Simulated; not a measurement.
# ClGaH₄N₂: one molecule under many settings

Aim: run ClGaH₄N₂ under a spread of inputs, and see what each costs and gives.

Program: an electronic-structure code, Gaussian basis. Level of theory: the settings change from run to run. These are calculated values, not measurements.

### Step 1. The molecule

The structure was relaxed beforehand with PBE0-D4 in a triple-zeta def2 set.

SMILES `[NH2][Ga]([NH2])[Cl]`, 8 atoms, charge 0, spin multiplicity 1.

Atoms are counted from 1 here; the program's logs count them from 0.

Bond lengths: N1–Ga2 1.808 Å, N1–H5 1.006 Å, N1–H6 1.006 Å, Ga2–N3 1.808 Å, Ga2–Cl4 2.145 Å, N3–H7 1.006 Å, N3–H8 1.006 Å. Angles: Ga2–N1–H5 119.7°, Ga2–N1–H6 121.8°, H5–N1–H6 111.7°, N1–Ga2–N3 125.8°, N1–Ga2–Cl4 117.1°, N3–Ga2–Cl4 117.1°, Ga2–N3–H7 121.9°, Ga2–N3–H8 119.8°, H7–N3–H8 111.7°.

### Step 2. HSE06/cc-pVDZ

Set apart from the defaults: atoms shaken by 0.08 Å, a grid of angular degree 11.

in.yaml reads:

```yaml
crystal:
  periodic: [false, false, false]
  atoms:
    - {symbol: N, position_ang: [-0.464425, 1.537877, -0.236233]}
    - {symbol: Ga, position_ang: [-0.231235, -0.387866, -0.329835]}
    - {symbol: N, position_ang: [0.916682, -1.295050, 0.694022]}
    - {symbol: Cl, position_ang: [-1.597210, -1.282864, -1.569079]}
    - {symbol: H, position_ang: [-1.061540, 1.963262, -0.788704]}
    - {symbol: H, position_ang: [-0.250633, 2.158898, 0.257498]}
    - {symbol: H, position_ang: [1.640847, -0.727334, 1.159100]}
    - {symbol: H, position_ang: [1.038755, -2.152087, 0.520557]}
basis:
  gaussian: {orbitals: cc-pVDZ, final_grid: {core_spheres: 5, valence_spheres: 4, degree: 11}}
hamiltonian: {xc: {name: HSE06}}
output: {forces: true}
```

On the command line:

```console
dft run in.yaml --threads 4 --pin off --events-out ev --progress --plain --max-ram 10444MiB
```

Standard output, shortened:

```text
Functional definition: HSE06
  name "HSE06"
  cite "Heyd, Scuseria & Ernzerhof, J. Chem. Phys. 118, 8207 (2003) doi:10.1063/1.1564060"
  cite "Krukau, Vydrov, Izmaylov & Scuseria, J. Chem. Phys. 125, 224106 (2006) doi:10.1063/1.2404663"
  cite "Heyd & Scuseria, J. Chem. Phys. 120, 7274 (2004) doi:10.1063/1.1668634"
  cite "Ernzerhof & Perdew, J. Chem. Phys. 109, 3313 (1998) doi:10.1063/1.476928"
  cite "Perdew, Burke & Ernzerhof, Phys. Rev. Lett. 77, 3865 (1996) doi:10.1103/PhysRevLett.77.3865"
  parent pbe
[...]
  # The whole range is PBE's own exchange, as in plane waves. The composition of these papers is wPBEh.
[...]
962 factors; integrals over basis functions are off by at most 1.1e-3 eV
79 factors; integrals over basis functions are off by at most 2.8e-7 eV
[...]
mean field -67930.38188047 eV, -2496.3954892405 hartree, gradient 1.9e-5 eV, S^2 0.000000; 0 other end points of the search recorded, 0 dependent functions left out
[...]
reference -67930.38191636 eV, -2496.3954905594 hartree; 33, 33 occupied and 60, 60 virtual orbitals, 962 factors
Total energy: -67930.38191636 eV, -2496.3954905594 hartree
Atom 0 at    -0.464425     1.537877    -0.236233 Å, force    -0.915195   -16.289769    -7.100462 eV/Å
Atom 1 at    -0.231235    -0.387866    -0.329835 Å, force     0.253627     3.761044     1.140902 eV/Å
Atom 2 at     0.916682    -1.295050     0.694022 Å, force    -1.068500     9.780201     2.040204 eV/Å
Atom 3 at    -1.597210    -1.282864    -1.569079 Å, force    -1.114520    -0.878617    -1.159162 eV/Å
Atom 4 at    -1.061540     1.963262    -0.788704 Å, force    -4.328973     1.886034    -4.384133 eV/Å
Atom 5 at    -0.250633     2.158898     0.257498 Å, force     5.571027    11.821788    11.196479 eV/Å
Atom 6 at     1.640847    -0.727334     1.159100 Å, force    -0.307417    -1.127208    -0.291805 eV/Å
Atom 7 at     1.038755    -2.152087     0.520557 Å, force     1.909952    -8.953474    -1.442022 eV/Å
Dipole moment:     0.385256     0.106604     0.223629 e Å
```

Wall time 1.1 s (4 threads of Arm Neoverse V1, shared host).

Largest force 17.794 eV/Å, dipole 2.20 D.

### Step 3. BHLYP/cc-pVTZ

This run has atoms shaken by 0.08 Å, D3(BJ) dispersion, the search for lower states set to full.

in.yaml reads:

```yaml
crystal:
  periodic: [false, false, false]
  atoms:
    - {symbol: N, position_ang: [-0.324454, 1.612768, -0.367933]}
    - {symbol: Ga, position_ang: [-0.182835, 0.030183, -0.289110]}
    - {symbol: N, position_ang: [0.815447, -1.111373, 0.810271]}
    - {symbol: Cl, position_ang: [-1.769639, -1.174923, -1.677333]}
    - {symbol: H, position_ang: [-1.285531, 2.045035, -0.800505]}
    - {symbol: H, position_ang: [-0.015616, 1.972040, 0.412757]}
    - {symbol: H, position_ang: [1.732135, -0.910069, 1.151059]}
    - {symbol: H, position_ang: [1.097935, -2.108284, 0.473084]}
basis:
  gaussian: {orbitals: cc-pVTZ}
hamiltonian: {xc: {name: BHLYP}, dispersion: d3bj}
scf: {lower_state_search: full}
output: {forces: true}
```

Same command.

Standard output, shortened:

```text
Functional definition: BHLYP
  name "BHLYP"
  cite "Becke, J. Chem. Phys. 98, 1372 (1993) doi:10.1063/1.464304"
  cite "Becke, Phys. Rev. A 38, 3098 (1988) doi:10.1103/PhysRevA.38.3098"
  cite "Lee, Yang & Parr, Phys. Rev. B 37, 785 (1988) doi:10.1103/PhysRevB.37.785"
[...]
1452 factors; their error is unknown
[...]
mean field -67946.76270676 eV, -2496.9974735033 hartree, gradient 2.8e-5 eV, S^2 0.000000; 0 other end points of the search recorded, 0 dependent functions left out
[...]
reference -67946.76288076 eV, -2496.9974798979 hartree; 33, 33 occupied and 160, 160 virtual orbitals, 1452 factors
Total energy: -67946.98826292 eV, -2497.0057625396 hartree
Atom 0 at    -0.324454     1.612768    -0.367933 Å, force    -6.073202     7.324996    -6.277011 eV/Å
Atom 1 at    -0.182835     0.030183    -0.289110 Å, force     0.105205   -11.530653    -0.483819 eV/Å
Atom 2 at     0.815447    -1.111373     0.810271 Å, force     0.901281    -2.856645    -1.533004 eV/Å
Atom 3 at    -1.769639    -1.174923    -1.677333 Å, force     1.490879     1.050055     1.227994 eV/Å
Atom 4 at    -1.285531     2.045035    -0.800505 Å, force     3.903103    -1.309101     1.936316 eV/Å
Atom 5 at    -0.015616     1.972040     0.412757 Å, force     1.470236     3.504745     4.437056 eV/Å
Atom 6 at     1.732135    -0.910069     1.151059 Å, force     0.066390     1.329643     0.326498 eV/Å
Atom 7 at     1.097935    -2.108284     0.473084 Å, force    -1.863892     2.486959     0.365969 eV/Å
Dipole moment:     0.589624     0.594260     0.463081 e Å
```

Run time: 3.4 s. Hardware: 4 threads of Arm Neoverse V1, shared host; peak memory 0.57 GiB.

Largest force 11.541 eV/Å, dipole 4.60 D.

### Step 4. B97M-V/def2-TZVPD

Set apart from the defaults: the search for lower states set to full.

in.yaml reads:

```yaml
crystal:
  periodic: [false, false, false]
  atoms:
    - {symbol: N, position_ang: [-0.433986, 1.564000, -0.293304]}
    - {symbol: Ga, position_ang: [-0.264647, -0.235581, -0.294279]}
    - {symbol: N, position_ang: [0.851561, -1.192297, 0.757330]}
    - {symbol: Cl, position_ang: [-1.496965, -1.332579, -1.664366]}
    - {symbol: H, position_ang: [-1.220641, 1.991639, -0.752208]}
    - {symbol: H, position_ang: [-0.094676, 2.128623, 0.466996]}
    - {symbol: H, position_ang: [1.626453, -0.765135, 1.235929]}
    - {symbol: H, position_ang: [1.032901, -2.158660, 0.543902]}
basis:
  gaussian: {orbitals: def2-TZVPD}
hamiltonian: {xc: {name: B97M-V}}
scf: {lower_state_search: full}
```

Same command.

Standard output, shortened:

```text
Functional definition: B97M-V
  name "B97M-V"
  cite "Mardirossian & Head-Gordon, J. Chem. Phys. 142, 074111 (2015) doi:10.1063/1.4907719"
  cite "Becke, J. Chem. Phys. 107, 8554 (1997) doi:10.1063/1.475007"
  cite "Vydrov & Van Voorhis, J. Chem. Phys. 133, 244103 (2010) doi:10.1063/1.3521275"
  # Of w^i u^j: cxij and so on, Table III.
[...]
  gx(w, u) = cx00 + cx01*u + cx02*u^2 + (cx10 + cx11*u)*w
  gss(w, u) = css00 + css02*u^2 + css10*w + (css32*w^3 + css42*w^4)*u^2
  gos(w, u) = cos00 + cos01*u + cos03*u^3 + cos10*w + cos32*w^3*u^2
[...]
      + integral(e_c_pw_mod_opposite_spin*gos(b97_w_opposite, b97_u_opposite)) + vv10(b, c)
1218 factors; their error is unknown
[...]
mean field -67936.60099140 eV, -2496.6240373520 hartree, gradient 9.1e-6 eV, S^2 0.000000; 0 other end points of the search recorded, 0 dependent functions left out
reference -67936.60107779 eV, -2496.6240405267 hartree; 33, 33 occupied and 177, 177 virtual orbitals, 1218 factors
Total energy: -67936.60107779 eV, -2496.6240405267 hartree
```

Wall time 11 s (4 threads of Arm Neoverse V1, shared host); peak memory 0.44 GiB.

### Step 5. B2PLYP/STO-3G

Options: charge +1, multiplicity 2, a grid of angular degree 11.

Edit in.yaml of step 4 so:

```diff
@@ -12,4 +12,5 @@
 basis:
-  gaussian: {orbitals: def2-TZVPD}
-hamiltonian: {xc: {name: B97M-V}}
-scf: {lower_state_search: full}
+  gaussian: {orbitals: STO-3G, final_grid: {core_spheres: 5, valence_spheres: 4, degree: 11}}
+total_charge: 1
+magnetization: {spin_polarized: true, initial_magnetization: 1}
+hamiltonian: {xc: {name: B2PLYP}}
```

Same command.

Standard output, shortened:

```text
Functional definition: B2PLYP
  name "B2PLYP"
  cite "Grimme, J. Chem. Phys. 124, 034108 (2006) doi:10.1063/1.2148954"
  cite "Becke, Phys. Rev. A 38, 3098 (1988) doi:10.1103/PhysRevA.38.3098"
  cite "Lee, Yang & Parr, Phys. Rev. B 37, 785 (1988) doi:10.1103/PhysRevB.37.785"
[...]
471 factors; integrals over basis functions are off by at most 3.3e-5 eV
[...]
mean field -67131.65735492 eV, -2467.0429043216 hartree, gradient 2.0e-6 eV, S^2 0.761679; 8 other end points of the search recorded, 0 dependent functions left out
16 core orbitals not correlated: weight in the atoms' cores, before any rotation towards them, 1.000 or more for the frozen orbitals, at most 0.000 for the correlated occupied ones
reference -67131.65758552 eV, -2467.0429127960 hartree; 17, 16 occupied and 8, 9 virtual orbitals, 471 factors
second order -6.61693799 eV of doubles, -0.00000000 eV of singles
Total energy: -67133.44415878 eV, -2467.1085681522 hartree
```

It took 4.1 s on 4 threads of Arm Neoverse V1, shared host.

⟨S²⟩ 0.762.

### Step 6. PBEsol/def2-SVPD

Options: D3(BJ) with three-body dispersion, high accuracy.

Edit in.yaml of step 5 so:

```diff
@@ -12,5 +12,5 @@
 basis:
-  gaussian: {orbitals: STO-3G, final_grid: {core_spheres: 5, valence_spheres: 4, degree: 11}}
-total_charge: 1
-magnetization: {spin_polarized: true, initial_magnetization: 1}
-hamiltonian: {xc: {name: B2PLYP}}
+  gaussian: {orbitals: def2-SVPD}
+hamiltonian: {xc: {name: PBEsol}, dispersion: d3bjatm}
+accuracy: high
+output: {forces: true}
```

Same command.

Standard output, shortened:

```text
Functional definition: PBEsol
  name "PBEsol"
  cite "Perdew et al., Phys. Rev. Lett. 100, 136406 (2008) doi:10.1103/PhysRevLett.100.136406"
  cite "Perdew, Burke & Ernzerhof, Phys. Rev. Lett. 77, 3865 (1996) doi:10.1103/PhysRevLett.77.3865"
  parent pbesol
[...]
2746 factors; integrals over basis functions are off by at most 4.3e-9 eV
[...]
mean field -67850.34098243 eV, -2493.4540404912 hartree, gradient 8.6e-8 eV, S^2 0.000000; 0 other end points of the search recorded, 0 dependent functions left out
[...]
reference -67850.34098683 eV, -2493.4540406531 hartree; 33, 33 occupied and 104, 104 virtual orbitals, 2746 factors
Total energy: -67850.40510311 eV, -2493.4563968829 hartree
Atom 0 at    -0.433986     1.564000    -0.293304 Å, force     0.199632    -0.649432    -0.115657 eV/Å
Atom 1 at    -0.264647    -0.235581    -0.294279 Å, force     0.112526     0.100149     0.125055 eV/Å
Atom 2 at     0.851561    -1.192297     0.757330 Å, force    -0.534272     0.351238    -0.256848 eV/Å
Atom 3 at    -1.496965    -1.332579    -1.664366 Å, force    -0.133807    -0.119111    -0.148702 eV/Å
Atom 4 at    -1.220641     1.991639    -0.752208 Å, force    -0.526858     0.304322    -0.378911 eV/Å
Atom 5 at    -0.094676     2.128623     0.466996 Å, force     0.290696     0.402232     0.510712 eV/Å
Atom 6 at     1.626453    -0.765135     1.235929 Å, force     0.512591     0.312898     0.382529 eV/Å
Atom 7 at     1.032901    -2.158660     0.543902 Å, force     0.079491    -0.702296    -0.118177 eV/Å
Dipole moment:     0.326477     0.290621     0.363174 e Å
```

Wall time 5.5 s (4 threads of Arm Neoverse V1, shared host); peak memory 0.48 GiB.

Largest force 0.717 eV/Å, dipole 2.73 D.

### Step 7. B3LYP5/def2-SVP

Options: finite nuclei.

Edit in.yaml of step 6 so:

```diff
@@ -12,5 +12,4 @@
 basis:
-  gaussian: {orbitals: def2-SVPD}
-hamiltonian: {xc: {name: PBEsol}, dispersion: d3bjatm}
-accuracy: high
+  gaussian: {orbitals: def2-SVP, nuclear_model: gaussian}
+hamiltonian: {xc: {name: B3LYP5}}
 output: {forces: true}
```

The command is unchanged.

Standard output, shortened:

```text
Functional definition: B3LYP5
  name "B3LYP5"
  cite "Stephens, Devlin, Chabalowski & Frisch, J. Phys. Chem. 98, 11623 (1994) doi:10.1021/j100096a001"
  cite "Becke, Phys. Rev. A 38, 3098 (1988) doi:10.1103/PhysRevA.38.3098"
  cite "Lee, Yang & Parr, Phys. Rev. B 37, 785 (1988) doi:10.1103/PhysRevB.37.785"
  cite "Vosko, Wilk & Nusair, Can. J. Phys. 58, 1200 (1980) doi:10.1139/p80-159"
[...]
973 factors; integrals over basis functions are off by at most 9.4e-4 eV
[...]
mean field -67930.10908768 eV, -2496.3854642905 hartree, gradient 4.2e-5 eV, S^2 0.000000; 0 other end points of the search recorded, 0 dependent functions left out
[...]
reference -67930.10932465 eV, -2496.3854729990 hartree; 33, 33 occupied and 65, 65 virtual orbitals, 973 factors
Total energy: -67930.10932465 eV, -2496.3854729990 hartree
Atom 0 at    -0.433986     1.564000    -0.293304 Å, force     0.155071    -0.204638    -0.076112 eV/Å
Atom 1 at    -0.264647    -0.235581    -0.294279 Å, force     0.077236     0.068738     0.085795 eV/Å
Atom 2 at     0.851561    -1.192297     0.757330 Å, force    -0.228738     0.138844    -0.005978 eV/Å
Atom 3 at    -1.496965    -1.332579    -1.664366 Å, force    -0.238477    -0.212288    -0.265070 eV/Å
Atom 4 at    -1.220641     1.991639    -0.752208 Å, force    -0.305775     0.196786    -0.189293 eV/Å
Atom 5 at    -0.094676     2.128623     0.466996 Å, force     0.136948     0.259314     0.296090 eV/Å
Atom 6 at     1.626453    -0.765135     1.235929 Å, force     0.323232     0.150381     0.215639 eV/Å
Atom 7 at     1.032901    -2.158660     0.543902 Å, force     0.080504    -0.397137    -0.061070 eV/Å
Dipole moment:     0.321236     0.285956     0.357377 e Å
```

Run time: 1.2 s. Hardware: 4 threads of Arm Neoverse V1, shared host.

Largest force 0.417 eV/Å, dipole 2.69 D.

### Step 8. wB97X-V/def2-mTZVPP

This run has multiplicity 3.

Edit in.yaml of step 7 so:

```diff
@@ -12,4 +12,5 @@
 basis:
-  gaussian: {orbitals: def2-SVP, nuclear_model: gaussian}
-hamiltonian: {xc: {name: B3LYP5}}
+  gaussian: {orbitals: def2-mTZVPP}
+magnetization: {spin_polarized: true, initial_magnetization: 2}
+hamiltonian: {xc: {name: wB97X-V}}
 output: {forces: true}
```

Same command.

Standard output, shortened:

```text
Functional definition: wB97X-V
  name "wB97X-V"
  cite "Mardirossian & Head-Gordon, Phys. Chem. Chem. Phys. 16, 9904 (2014) doi:10.1039/C3CP54374A"
  cite "Becke, J. Chem. Phys. 107, 8554 (1997) doi:10.1063/1.475007"
  cite "Vydrov & Van Voorhis, J. Chem. Phys. 133, 244103 (2010) doi:10.1063/1.3521275"
[...]
      + integral(e_c_pw_opposite_spin*poly(b97_u_opposite, cos0, cos1)) + vv10(b, c)
1194 factors; integrals over basis functions are off by at most 1.1e-3 eV
292 factors; integrals over basis functions are off by at most 6.7e-6 eV
[...]
mean field -67936.53225111 eV, -2496.6215111930 hartree, gradient 2.3e-5 eV, S^2 2.008390; 4 other end points of the search recorded, 0 dependent functions left out
[...]
reference -67936.53225112 eV, -2496.6215111933 hartree; 34, 32 occupied and 97, 99 virtual orbitals, 1194 factors
Total energy: -67936.53225112 eV, -2496.6215111933 hartree
Atom 0 at    -0.433986     1.564000    -0.293304 Å, force    -0.341204     0.659977     0.287065 eV/Å
Atom 1 at    -0.264647    -0.235581    -0.294279 Å, force    -1.723859     2.076448    -2.488707 eV/Å
Atom 2 at     0.851561    -1.192297     0.757330 Å, force     1.916252    -1.765595     1.842837 eV/Å
Atom 3 at    -1.496965    -1.332579    -1.664366 Å, force    -0.936828    -0.682662    -0.722944 eV/Å
Atom 4 at    -1.220641     1.991639    -0.752208 Å, force    -0.233252     0.345905    -0.232110 eV/Å
Atom 5 at    -0.094676     2.128623     0.466996 Å, force     0.147952     0.284424     0.190211 eV/Å
Atom 6 at     1.626453    -0.765135     1.235929 Å, force     1.035163     0.533697     1.017819 eV/Å
Atom 7 at     1.032901    -2.158660     0.543902 Å, force     0.135777    -1.452194     0.105828 eV/Å
Dipole moment:     0.570804    -0.025509     0.847680 e Å
```

Wall time 30 s (4 threads of Arm Neoverse V1, shared host); peak memory 0.61 GiB.

Largest force 3.671 eV/Å, dipole 4.91 D, ⟨S²⟩ 2.008.

### Step 9. PBE0-DH/aug-cc-pVTZ

Set apart from the defaults: charge +1, multiplicity 2, coordinates scaled by 1.25.

in.yaml reads:

```yaml
crystal:
  periodic: [false, false, false]
  atoms:
    - {symbol: N, position_ang: [-0.542482, 1.955000, -0.366630]}
    - {symbol: Ga, position_ang: [-0.330808, -0.294476, -0.367849]}
    - {symbol: N, position_ang: [1.064451, -1.490371, 0.946662]}
    - {symbol: Cl, position_ang: [-1.871207, -1.665724, -2.080457]}
    - {symbol: H, position_ang: [-1.525801, 2.489549, -0.940260]}
    - {symbol: H, position_ang: [-0.118344, 2.660779, 0.583745]}
    - {symbol: H, position_ang: [2.033066, -0.956419, 1.544911]}
    - {symbol: H, position_ang: [1.291126, -2.698325, 0.679878]}
basis:
  gaussian: {orbitals: aug-cc-pVTZ}
total_charge: 1
magnetization: {spin_polarized: true, initial_magnetization: 1}
hamiltonian: {xc: {name: PBE0-DH}}
output: {forces: true}
```

Same command.

Standard output, shortened:

```text
Functional definition: PBE0-DH
  name "PBE0-DH"
  cite "Brémond & Adamo, J. Chem. Phys. 135, 024106 (2011) doi:10.1063/1.3604569"
  cite "Perdew, Burke & Ernzerhof, Phys. Rev. Lett. 77, 3865 (1996) doi:10.1103/PhysRevLett.77.3865"
[...]
1725 factors; integrals over basis functions are off by at most 8.9e-4 eV
[...]
mean field -67914.01033140 eV, -2495.7938459093 hartree, gradient 6.8e-6 eV, S^2 1.562034; 10 other end points of the search recorded, 0 dependent functions left out
16 core orbitals not correlated: weight in the atoms' cores, before any rotation towards them, 1.000 or more for the frozen orbitals, at most 0.000 for the correlated occupied ones
reference -67914.01036693 eV, -2495.7938472152 hartree; 17, 16 occupied and 260, 261 virtual orbitals, 1725 factors
second order -24.75582912 eV of doubles, -0.00000000 eV of singles
[...]
Total energy: -67917.10484557 eV, -2495.9075672077 hartree
Atom 0 at    -0.542482     1.955000    -0.366630 Å, force    -0.661134     3.165528     0.559028 eV/Å
Atom 1 at    -0.330808    -0.294476    -0.367849 Å, force    -2.158255     0.271376    -0.823713 eV/Å
Atom 2 at     1.064451    -1.490371     0.946662 Å, force     4.215232    -1.786819     0.068831 eV/Å
Atom 3 at    -1.871207    -1.665724    -2.080457 Å, force     1.787680     1.351470     1.756410 eV/Å
Atom 4 at    -1.525801     2.489549    -0.940260 Å, force     3.679028    -2.303783     2.895522 eV/Å
Atom 5 at    -0.118344     2.660779     0.583745 Å, force    -2.332425    -2.943751    -3.671552 eV/Å
Atom 6 at     2.033066    -0.956419     1.544911 Å, force    -3.794230    -2.526949    -2.203443 eV/Å
Atom 7 at     1.291126    -2.698325     0.679878 Å, force    -0.735896     4.772928     1.418917 eV/Å
Dipole moment:     1.311177     0.522007     1.254010 e Å
```

It took 1.9 min on 4 threads of Arm Neoverse V1, shared host; peak memory 1.6 GiB.

Largest force 5.252 eV/Å, ⟨S²⟩ 1.562. The spin excess of 0.81 shows a contaminated determinant.

### Step 10. r2SCAN0/x2c-TZVPPall

This run has multiplicity 3, restricted open-shell orbitals, atoms shaken by 0.15 Å, D3(BJ) with three-body dispersion.

in.yaml reads:

```yaml
crystal:
  periodic: [false, false, false]
  atoms:
    - {symbol: N, position_ang: [-0.254363, 1.355490, -0.354451]}
    - {symbol: Ga, position_ang: [-0.296190, -0.485438, -0.155224]}
    - {symbol: N, position_ang: [0.852760, -1.161795, 0.719728]}
    - {symbol: Cl, position_ang: [-1.358310, -1.127288, -1.920273]}
    - {symbol: H, position_ang: [-1.246856, 1.816086, -0.506436]}
    - {symbol: H, position_ang: [-0.206935, 2.294070, 0.394177]}
    - {symbol: H, position_ang: [1.601444, -0.876892, 1.117618]}
    - {symbol: H, position_ang: [1.148104, -2.086151, 0.530771]}
basis:
  gaussian: {orbitals: x2c-TZVPPall}
magnetization: {spin_polarized: false, initial_magnetization: 2}
hamiltonian: {xc: {name: r2SCAN0}, dispersion: d3bjatm}
```

Launched as before.

Standard output, shortened:

```text
Functional definition: r2SCAN0
  name "r2SCAN0"
  cite "Bursch, Neugebauer, Ehlert & Grimme, J. Chem. Phys. 156, 134105 (2022) doi:10.1063/5.0086040"
  cite "Furness, Kaplan, Ning, Perdew & Sun, J. Phys. Chem. Lett. 11, 8208 (2020) doi:10.1021/acs.jpclett.0c02405"
  cite "Furness, Kaplan, Ning, Perdew & Sun, J. Phys. Chem. Lett. 11, 9248 (2020) doi:10.1021/acs.jpclett.0c03077"
  parent r2scan
[...]
1255 factors; their error is unknown
[...]
mean field -68496.24198097 eV, -2517.1904643801 hartree, gradient 1.1e-5 eV, S^2 2.000000; 4 other end points of the search recorded, 0 dependent functions left out
reference -68496.24199222 eV, -2517.1904647937 hartree; 34, 32 occupied and 174, 176 virtual orbitals, 1255 factors
Total energy: -68496.29267479 eV, -2517.1923273440 hartree
Relativity: scalar
```

Run time: 24 s. Hardware: 4 threads of Arm Neoverse V1, shared host; peak memory 1 GiB.

### Step 11. The runs in one table

```tsv
level	charge	multiplicity	geometry	functions	energy (eV)	time
HSE06/cc-pVDZ	0	1	shaken	93	-67930.382	1.1 s
BHLYP/cc-pVTZ	0	1	shaken	193	-67946.988	3.4 s
B97M-V/def2-TZVPD	0	1	relaxed	210	-67936.601	11 s
B2PLYP/STO-3G	1	2	relaxed	41	-67133.444	4.1 s
PBEsol/def2-SVPD	0	1	relaxed	137	-67850.405	5.5 s
B3LYP5/def2-SVP	0	1	relaxed	98	-67930.109	1.2 s
wB97X-V/def2-mTZVPP	0	3	relaxed	131	-67936.532	30 s
PBE0-DH/aug-cc-pVTZ	1	2	scaled	293	-67917.105	1.9 min
r2SCAN0/x2c-TZVPPall	0	3	shaken	208	-68496.293	24 s
```

### Step 12. Summary of results

```
                                         quantity                         value
                                             runs                             9
                                         quickest          HSE06/cc-pVDZ, 1.1 s
                                          slowest  PBE0-DH/aug-cc-pVTZ, 1.9 min
spread of total energies, same state and geometry                       86.2 eV
                  dipole, same state and geometry                2.69 to 2.73 D
```

**Reading.** Run time spans a factor of 106, from HSE06/cc-pVDZ to PBE0-DH/aug-cc-pVTZ. The jobs differ in tasks and options as well as level. At the PBE0-D4/def2-TZVP geometry and in the same state, runs without warnings or point charges leave forces up to 0.72 eV/Å (PBEsol/def2-SVPD), against 17.8 eV/Å where the atoms were moved.
